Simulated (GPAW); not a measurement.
# YCuF5 (Immm) in GPAW: further runs, part 2 of 2

GPAW 26.7.0.

### Step 3. Band structure, LDA

Input file run.py:

```python
from ase import Atoms
from ase.dft.bandgap import bandgap
from ase.io import write
from ase.units import GPa
from gpaw import GPAW, PW

atoms = Atoms(['Y', 'Cu', 'F', 'F', 'F', 'F', 'F'],
              cell=[[-2.116147, 3.475502, 4.033275],
                    [2.116147, -3.475502, 4.033275],
                    [2.116147, 3.475502, -4.033275]],
              scaled_positions=[[0.5, 0.5, 0.0],
                                [0.0, 0.0, 0.0],
                                [0.5, 0.0, 0.5],
                                [0.774345, 0.774345, 0.0],
                                [0.225655, 0.225655, 0.0],
                                [0.18689, 0.5, 0.68689],
                                [0.81311, 0.5, 0.31311]],
              pbc=True)

calc = GPAW(mode=PW(800),
            xc='LDA',
            kpts={'size': (5, 5, 5), 'gamma': True},
            occupations={'name': 'fermi-dirac', 'width': 0.05},
            nbands=50,
            convergence={'density': 1e-05, 'energy': 1e-05},
            maxiter=150,
            txt='gpaw.txt')
atoms.calc = calc
energy = atoms.get_potential_energy()
forces = atoms.get_forces()
stress = atoms.get_stress()
calc.write('gs.gpw')
write('result.traj', atoms)
print(f'Energy: {energy:.6f} eV')
print('Forces (eV/A):')
print(forces.round(4))
print('Stress (GPa):', (stress / GPa).round(3))
print('Fermi level:', round(calc.get_fermi_level(), 4), 'eV')
print(f'Gap: {bandgap(calc)[0]:.4f} eV, direct: {bandgap(calc, direct=True)[0]:.4f} eV')

path = atoms.cell.bandpath('GXLTWRX1ZGYSW,L1Y,Y1Z', npoints=100, eps=1e-4)
bs_calc = calc.fixed_density(kpts=path, symmetry='off', nbands=75,
                             convergence={'bands': 'CBM+6.0', 'eigenstates': 1e-6}, txt='bands.txt')
bs = bs_calc.band_structure()
bs.write('bs.json')
print(f'Gap on the path: {bandgap(bs_calc)[0]:.4f} eV')
```

Potentials or basis: the program's PAW data sets (release 1.2.1) made for this functional, pw.

The run is started by

```console
$ OMP_NUM_THREADS=1 python run.py
```

gpaw.txt:

```text
__  _  _
 | _ |_)|_||  |
 |__||  | ||/\| - 26.7.0

Input parameters:
  mode=PW(ecut=800.0),
  convergence={'density': 1e-05, 'energy': 1e-05},
  kpts=MonkhorstPack(size=(5, 5, 5), gamma=True),
  maxiter=150,
  nbands=50,
  occupations=Occupations(name='fermi-dirac', width=0.05),
  xc=XC(name='LDA')

Diagonalizing LCAO Hamiltonian
Converting LCAO to pw mode

       F

         F
       Y

       F  F
             F
       Cu

Atoms  # Å, Bohr magnetons
|   | symbol |         x |         y |         z |    initial magnetic moments |
|---|--------|-----------|-----------|-----------|-----------------------------|
| 0 |      Y |  0.000000 |  0.000000 |  4.033275 | ( 0.0000,  0.0000,  0.0000) |
| 1 |     Cu |  0.000000 |  0.000000 |  0.000000 | ( 0.0000,  0.0000,  0.0000) |
| 2 |      F |  0.000000 |  3.475502 |  0.000000 | ( 0.0000,  0.0000,  0.0000) |
| 3 |      F |  0.000000 | -0.000000 |  6.246293 | ( 0.0000,  0.0000,  0.0000) |
| 4 |      F | -0.000000 | -0.000000 |  1.820257 | ( 0.0000,  0.0000,  0.0000) |
| 5 |      F |  2.116147 |  1.299073 | -0.000000 | ( 0.0000,  0.0000,  0.0000) |
| 6 |      F | -0.000000 |  2.176429 |  4.033275 | ( 0.0000,  0.0000,  0.0000) |

Unit cell  # Å
| periodic |         x |         y |         z |  lengths |     angles |
|----------|-----------|-----------|-----------|----------|------------|
|      yes | -2.116147 |  3.475502 |  4.033275 | 5.729267 | 136.648019 |
|      yes |  2.116147 | -3.475502 |  4.033275 | 5.729267 | 105.308633 |
|      yes |  2.116147 |  3.475502 | -4.033275 | 5.729267 |  90.506006 |

Number of symmetries: 8
Symmetry operations  # r_c * U_cc + t_c -> r_c
|   | kind |            matrix            |
|---|------|------------------------------|
| 0 |  σ   |  1, 1, 1,  0, 0,-1,  0,-1, 0 |
| 1 |  E   |  1, 0, 0,  0, 1, 0,  0, 0, 1 |
| 2 |  C2  |  0, 1, 0,  1, 0, 0, -1,-1,-1 |
| 3 |  C2  |  0, 0, 1, -1,-1,-1,  1, 0, 0 |
| 4 |  σ   |  0, 0,-1,  1, 1, 1, -1, 0, 0 |
| 5 |  σ   |  0,-1, 0, -1, 0, 0,  1, 1, 1 |
| 6 |  i   | -1, 0, 0,  0,-1, 0,  0, 0,-1 |
| 7 |  C2  | -1,-1,-1,  0, 0, 1,  0, 1, 0 |

BZ-sampling:
  Number of BZ points: 125
  Number of IBZ points: 27

  Monkhorst-Pack size: [5, 5, 5]
  Monkhorst-Pack shift: [0, 0, 0]

K-points  # in reciprocal-cell coordinates
|     |                                coordinates |     weight |
|-----|--------------------------------------------|------------|
|   0 | (  0.00000000,   0.00000000,   0.00000000) | 0.00800000 |
|   1 | (  0.20000000,  -0.20000000,  -0.20000000) | 0.01600000 |
|   2 | (  0.20000000,  -0.20000000,   0.00000000) | 0.03200000 |
|   3 | (  0.20000000,  -0.20000000,   0.20000000) | 0.01600000 |
|   4 | (  0.20000000,   0.00000000,  -0.20000000) | 0.03200000 |
|   5 | (  0.20000000,   0.00000000,   0.00000000) | 0.03200000 |
|   6 | (  0.20000000,   0.20000000,  -0.20000000) | 0.01600000 |
|   7 | (  0.40000000,  -0.40000000,  -0.40000000) | 0.01600000 |
|   8 | (  0.40000000,  -0.40000000,  -0.20000000) | 0.03200000 |
|   9 | (  0.40000000,  -0.40000000,   0.00000000) | 0.03200000 |
| ... |                                            |            |
|  26 | (  0.40000000,   0.40000000,   0.40000000) | 0.06400000 |

Plane wave coefficients: 6122
Cutoff: 800.0 eV

Spin-components: 1 (collinear spins)
Bands:           50
Projectors:      37
Spin-degeneracy: 2
Datatype:        complex128

Parallelization:
  kpt:    1
  domain: 1
  band:   1

Density:
  Valence electrons: 57.0
  Components: 1
  Grid points: [40 40 40]
  Charge: 0.0  # |e|

Potential:
  Grid points: [40 40 40]

species:
  Y:
    name:    Yttrium
    Z:       39.0
    valence: 11
    core:    28
    charge:  0.0  # [|e|]
    compensation charges:
      type: gauss
      rc: 0.40  # [Å]
      lmax: 2
    cutoffs:
      filter: 2.39  # [Å]
      core: 1.70  # [Å]
    projectors
    | kind |    occ | energy [eV] | rcut [Å] |
    |------|--------|-------------|----------|
    |   4s |  2.000 |     -47.976 |    1.328 |
    |   5s |  2.000 |      -4.228 |    1.328 |
    |   4p |  6.000 |     -27.951 |    1.318 |
    |   5p |  0.000 |      -1.496 |    1.318 |
    |   4d |  1.000 |      -2.645 |    1.286 |
    |    d |        |      24.567 |    1.286 |

    Using partial waves for Y as LCAO basis

  Cu:
    name:    Copper
    Z:       29.0
    valence: 11
    core:    18
    charge:  0.0  # [|e|]
    compensation charges:
      type: gauss
      rc: 0.33  # [Å]
      lmax: 2
    cutoffs:
      filter: 2.06  # [Å]
      core: 2.43  # [Å]
    projectors
    | kind |    occ | energy [eV] | rcut [Å] |
    |------|--------|-------------|----------|
    |   4s |  1.000 |      -4.857 |    1.164 |
    |   4p |  0.000 |      -0.783 |    1.164 |
    |   3d | 10.000 |      -5.324 |    1.058 |
    |    s |        |      22.354 |    1.164 |
    |    p |        |      26.429 |    1.164 |
    |    d |        |      21.887 |    1.058 |

    Using partial waves for Cu as LCAO basis

  F:
    name:    Fluorine
    Z:       9.0
    valence: 7
    core:    2
    charge:  0.0  # [|e|]
    compensation charges:
      type: gauss
      rc: 0.20  # [Å]
      lmax: 2
    cutoffs:
      filter: 1.14  # [Å]
      core: 0.74  # [Å]
    projectors
    | kind |    occ | energy [eV] | rcut [Å] |
    |------|--------|-------------|----------|
    |   2s |  2.000 |     -29.647 |    0.635 |
    |   2p |  5.000 |     -11.293 |    0.635 |
    |    s |        |      -2.435 |    0.635 |
    |    p |        |      15.918 |    0.635 |
    |    d |        |       0.000 |    0.635 |

    Using partial waves for F as LCAO basis

Reference energy: -150433.777431  # eV

eigensolver:
  PPCG
  Converge bands: occupied
  niter=2

density mixing:
  MSR1-Mixer
  Pratt-step length: 0.05
  Maximum mixing coefficient: 0.75
  Old densities: 10
  SVD Regularization: 0.005
  Good broyden scale: 1.0
  Trust region scale: 1.0
  Backstep threshold: 4.0
  History deletion threshold: 6.0
  Fourier metric: weight=20.0, sigma=0.015

occupation numbers:
  Fermi-Dirac:
    width: 0.0500  # eV

poisson solver:
  ecut: 6400.0  # eV

xc functional:
  name: None

convergence criteria:
- Maximum integral of absolute [dens]ity change: 1e-05 electrons / valence electron
- Maximum [total energy] change in last 3 cyles: 1e-05 eV / valence electron
- Maximum integral of absolute [eigenst]ate change: 4e-08 eV^2 / valence electron
maximum number of iterations: 150

SCF iterations
|iter     | |      energy | eigst |  dens |
|---------|-|-------------|-------|-------|
|iter:   1| |  -46.986882 | +0.07 |       |
|iter:   2| |  -44.931445 | -1.35 | -1.02 |
|iter:   3| |  -40.913255 | -0.50 | -1.07 |
|iter:   4| |  -40.727990 | -2.01 | -1.48 |
|iter:   5| |  -40.686220 | -2.39 | -1.69 |
|iter:   6| |  -40.671878 | -3.06 | -2.19 |
|iter:   7| |  -40.671800 | -4.40 | -2.78 |
|iter:   8| |  -40.671717c| -5.06 | -3.11 |
|iter:   9| |  -40.671716c| -6.16 | -3.56 |
|iter:  10| |  -40.671673c| -6.93 | -3.98 |
|iter:  11| |  -40.671681c| -8.16c| -4.47 |
|iter:  12| |  -40.671681c| -8.29c| -4.91 |
|iter:  13| |  -40.671681c| -8.76c| -5.57c|

Converged in 13 steps
Energy contributions relative to reference atoms: (reference = -150433.777431)

Energy contributions:
  Kinetic:          17.277549
  Coulomb:         -25.029932
  Zero:              0.030394
  External:          0.000000
  Xc:              -32.929443
  Entropy:          -0.040500
  Spinorbit:         0.000000
  ----------------------------
  Free energy:     -40.691931
  Extrapolated:    -40.671681

dipole moment: (-31.392387, -30.863439, 18.352546)  # |e|*Ang

Fermi level: -0.800
Eigenvalues  # (at kpt = [0.000, 0.000, 0.000])
| band index |      eig [eV] | occ [0-2] |
|------------|---------------|-----------|
|          0 |       -40.273 |     2.000 |
|        ... |               |           |
|         21 |        -2.325 |     2.000 |
|         22 |        -2.127 |     2.000 |
|         23 |        -1.822 |     2.000 |
|         24 |        -1.533 |     2.000 |
|         25 |        -1.375 |     2.000 |
|         26 |        -1.311 |     2.000 |
[... 8 lines left out ...]
|         35 |         9.133 |     0.000 |
|         36 |         9.394 |     0.000 |
|        ... |               |           |
|         49 |        17.495 |     0.000 |

No gap
No difference between direct/indirect transitions

Forces  # eV/Ang
|        x |        y |        z |
|----------|----------|----------|
|  0.00000 |  0.00000 |  0.00000 |  # Y    0
|  0.00000 |  0.00000 | -0.00000 |  # Cu   1
|  0.00000 |  0.00000 | -0.00000 |  # F    2
|  0.00000 |  0.00000 |  0.08477 |  # F    3
|  0.00000 |  0.00000 | -0.08477 |  # F    4
| -0.00000 |  0.17657 |  0.00000 |  # F    5
|  0.00000 | -0.17657 | -0.00000 |  # F    6

Stress tensor  # eV/Ang^3
|         x |         y |         z |
|-----------|-----------|-----------|
|  0.053437 | -0.000000 | -0.000000 |
| -0.000000 |  0.045232 |  0.000000 |
| -0.000000 |  0.000000 |  0.056458 |

# Writing to gs.gpw (mode='')
```

It took 10 min on 1 thread of Intel Xeon Platinum 8488C (Sapphire Rapids), shared host; peak memory 1.4 GiB.

What came out:

```
Free energy             : -40.6919 eV
Pressure                : -8.3 GPa
Largest force           : 0.177 eV/Å
Band gap along the path : none (metal or under the smearing width)
```

Forces on the atoms (eV/Å):
```
Y    0.000  0.000  0.000
Cu   0.000  0.000  0.000
F    0.000  0.000  0.000
F    0.000  0.000  0.085
F    0.000  0.000 -0.085
F    0.000  0.177  0.000
F    0.000 -0.177  0.000
```

Stress tensor (GPa, compression positive):
```
-8.56  0.00  0.00
 0.00 -7.25  0.00
 0.00  0.00 -9.05
```

Levels at the corners of the path, in eV from the Fermi level:
```tsv
point	band 25	band 26	band 27	band 28	band 29	band 30
Γ	-0.73	-0.57	-0.51	-0.36	-0.16	4.44
X	-0.76	-0.52	-0.44	-0.39	0.03	6.47
L	-0.75	-0.52	-0.44	-0.42	0.03	6.47
T	-0.75	-0.63	-0.53	-0.45	0.07	6.62
W	-0.75	-0.63	-0.53	-0.48	0.25	7.10
R	-0.78	-0.53	-0.50	-0.42	0.27	6.95
X1	-0.76	-0.52	-0.44	-0.39	0.03	6.47
Z	-0.74	-0.57	-0.41	-0.34	-0.16	5.60
Γ	-0.73	-0.57	-0.51	-0.36	-0.16	4.44
Y	-0.74	-0.57	-0.42	-0.30	-0.15	5.62
S	-0.67	-0.51	-0.48	-0.10	-0.05	5.85
W	-0.75	-0.63	-0.53	-0.48	0.25	7.10
L1	-0.75	-0.52	-0.44	-0.42	0.03	6.47
Y	-0.74	-0.57	-0.42	-0.30	-0.15	5.62
Y1	-0.74	-0.57	-0.42	-0.30	-0.15	5.62
Z	-0.74	-0.57	-0.41	-0.34	-0.16	5.60
```

Caveat: with this Cu data set, volumes or pressures lay over 1.5 % or 2 GPa off other programs in two to four cells of ten; an odd number of electrons without spin polarisation forces a metal; a magnetic or distorted state may lie lower; the run has no spin polarisation; semilocal functionals often make such compounds metallic where correlation or magnetic order opens a gap, which also shifts bond lengths.

### Step 4. For comparison

An earlier run on the cell as given: functional PBEsol; potentials or basis PAW data sets generated in the run's folder for this functional; cutoff 800 eV; basis pw; k mesh 7 × 7 × 7; occupations fermi-dirac, width 0.05 eV; no spin polarisation.

- Pressure: -4.6 GPa
- Largest force: 0.180 eV/Å
- Band gap on the k mesh: none (metal or under the smearing width)

### Step 5. The runs side by side

| task | level | potentials or basis | k mesh | band path | band points | pressure (GPa) | largest force (eV/Å) |
| --- | --- | --- | --- | --- | --- | --- | --- |
| band structure | PBEsol | PAW data sets generated in the run's folder for this functional, pw | 5 × 5 × 5 | GXLTWRX1ZGYSW,L1Y,Y1Z | 100 | -4.6 | 0.18 |
| band structure | LDA | the program's PAW data sets (release 1.2.1) made for this functional, pw | 5 × 5 × 5 | GXLTWRX1ZGYSW,L1Y,Y1Z | 100 | -8.3 | 0.18 |
| single point | PBEsol | PAW data sets generated in the run's folder for this functional, pw | 7 × 7 × 7 | - | - | -4.6 | 0.18 |

Alike in all rows: no spin polarisation; cell as given; cutoff (eV) 800; smearing fermi-dirac 0.05 eV.

Caveats: with this Cu data set, volumes or pressures lay over 1.5 % or 2 GPa off other programs in two to four cells of ten; an odd number of electrons without spin polarisation forces a metal; a magnetic or distorted state may lie lower; the run has no spin polarisation; semilocal functionals often make such compounds metallic where correlation or magnetic order opens a gap, which also shifts bond lengths.

Absolute energies hang on the potentials; compare differences alone.
